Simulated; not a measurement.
# ZnGeO3: the cost of one run

Computed with an electronic-structure code (DFT PBE, scalar-relativistic, plane waves, PAW, unless a step's input says otherwise).

### Step 1. The structure to begin with

Symmetry: R3c, No. 161, trigonal system. Conventional cell: a = 5.094 Å, b = 5.094 Å, c = 13.263 Å, α = 90.00°, β = 90.00°, γ = 120.00°. Zn (site symmetry 3) is surrounded by 6 O at 2.00 to 2.30 Å. Ge (site symmetry 3) is surrounded by 6 O at 1.90 to 1.99 Å. O (site symmetry 1) is surrounded by 2 Ge at 1.90 to 1.99 Å and 2 Zn at 2.00 to 2.30 Å.

Structure file:

```
Zn Ge O
1.0
    -5.09373   -2.94087    4.42098
     5.09373   -2.94087    4.42098
     0.00000    5.88174    4.42098
Zn Ge O
8 8 24
Direct
  0.27753 0.27753 0.27753
  0.77753 0.77753 0.27753
  0.77753 0.27753 0.77753
  0.27753 0.77753 0.77753
  0.77753 0.77753 0.77753
  0.27753 0.27753 0.77753
  0.27753 0.77753 0.27753
  0.77753 0.27753 0.27753
  0.50112 0.50112 0.50112
  0.00112 0.00112 0.50112
  0.00112 0.50112 0.00112
  0.50112 0.00112 0.00112
  0.00112 0.00112 0.00112
  0.50112 0.50112 0.00112
  0.50112 0.00112 0.50112
  0.00112 0.50112 0.50112
  0.24572 0.54609 0.42694
  0.74572 0.04609 0.42694
  0.74572 0.54609 0.92694
  0.24572 0.04609 0.92694
  0.54609 0.42694 0.24572
  0.04609 0.92694 0.24572
  0.04609 0.42694 0.74572
  0.54609 0.92694 0.74572
  0.42694 0.24572 0.54609
  0.92694 0.74572 0.54609
  0.92694 0.24572 0.04609
  0.42694 0.74572 0.04609
  0.42694 0.54609 0.74572
  0.92694 0.04609 0.74572
  0.92694 0.54609 0.24572
  0.42694 0.04609 0.24572
  0.54609 0.74572 0.42694
  0.04609 0.24572 0.42694
  0.04609 0.74572 0.92694
  0.54609 0.24572 0.92694
  0.74572 0.42694 0.54609
  0.24572 0.92694 0.54609
  0.24572 0.42694 0.04609
  0.74572 0.92694 0.04609
```

The runs take a perfect supercell of 40 atoms; the defect goes to fractional position (0.246, 0.546, 0.427).

### Step 2. The perfect supercell

input.yaml

```yaml
crystal:
  lattice:
    - [-5.093734, -2.940869, 4.420979]
    - [5.093734, -2.940869, 4.420979]
    - [0.0, 5.881738, 4.420979]
  atoms:
    - { symbol: Zn, position: [0.27753, 0.27753, 0.27753] }
    - { symbol: Zn, position: [0.77753, 0.77753, 0.27753] }
    - { symbol: Zn, position: [0.77753, 0.27753, 0.77753] }
    - { symbol: Zn, position: [0.27753, 0.77753, 0.77753] }
    - { symbol: Zn, position: [0.77753, 0.77753, 0.77753] }
    - { symbol: Zn, position: [0.27753, 0.27753, 0.77753] }
    - { symbol: Zn, position: [0.27753, 0.77753, 0.27753] }
    - { symbol: Zn, position: [0.77753, 0.27753, 0.27753] }
    - { symbol: Ge, position: [0.501122, 0.501122, 0.501122] }
    - { symbol: Ge, position: [0.001122, 0.001122, 0.501122] }
    - { symbol: Ge, position: [0.001122, 0.501122, 0.001122] }
    - { symbol: Ge, position: [0.501122, 0.001122, 0.001122] }
    - { symbol: Ge, position: [0.001122, 0.001122, 0.001122] }
    - { symbol: Ge, position: [0.501122, 0.501122, 0.001122] }
    - { symbol: Ge, position: [0.501122, 0.001122, 0.501122] }
    - { symbol: Ge, position: [0.001122, 0.501122, 0.501122] }
    - { symbol: O, position: [0.245717, 0.546095, 0.426936] }
    - { symbol: O, position: [0.745718, 0.046095, 0.426936] }
    - { symbol: O, position: [0.745718, 0.546095, 0.926936] }
    - { symbol: O, position: [0.245717, 0.046095, 0.926936] }
    - { symbol: O, position: [0.546095, 0.426936, 0.245717] }
    - { symbol: O, position: [0.046095, 0.926936, 0.245717] }
    - { symbol: O, position: [0.046095, 0.426936, 0.745718] }
    - { symbol: O, position: [0.546095, 0.926936, 0.745718] }
    - { symbol: O, position: [0.426936, 0.245717, 0.546095] }
    - { symbol: O, position: [0.926936, 0.745718, 0.546095] }
    - { symbol: O, position: [0.926936, 0.245717, 0.046095] }
    - { symbol: O, position: [0.426936, 0.745718, 0.046095] }
    - { symbol: O, position: [0.426936, 0.546095, 0.745718] }
    - { symbol: O, position: [0.926936, 0.046095, 0.745718] }
    - { symbol: O, position: [0.926936, 0.546095, 0.245718] }
    - { symbol: O, position: [0.426936, 0.046095, 0.245718] }
    - { symbol: O, position: [0.546095, 0.745718, 0.426936] }
    - { symbol: O, position: [0.046095, 0.245718, 0.426936] }
    - { symbol: O, position: [0.046095, 0.745718, 0.926936] }
    - { symbol: O, position: [0.546095, 0.245718, 0.926936] }
    - { symbol: O, position: [0.745718, 0.426936, 0.546095] }
    - { symbol: O, position: [0.245718, 0.926936, 0.546095] }
    - { symbol: O, position: [0.245718, 0.426936, 0.046095] }
    - { symbol: O, position: [0.745718, 0.926936, 0.046095] }
basis:
  ecutwfc: 420
  fft_grid_basis: typed
kpoints:
  mp_grid: { grid: [3, 3, 3] }
hamiltonian:
  xc: pbe
scf:
  occupations: { method: gaussian, width: 0.05 }
output:
  forces: true
  stress: false
  eigenvalues: true
  bader: false
  write_density: true
  volumetric_format: npy
```

On the command line:

```
> dft run input.yaml --threads 4 --pin off --max-ram 10240MiB --backend cpu --events-out ev --progress --plain --runs-dir out
```

**Question.** How long does this run take on 4 threads of Arm Neoverse V1, shared host, and how much memory does it need?

About 21 s, with a peak of 1.8 GiB.
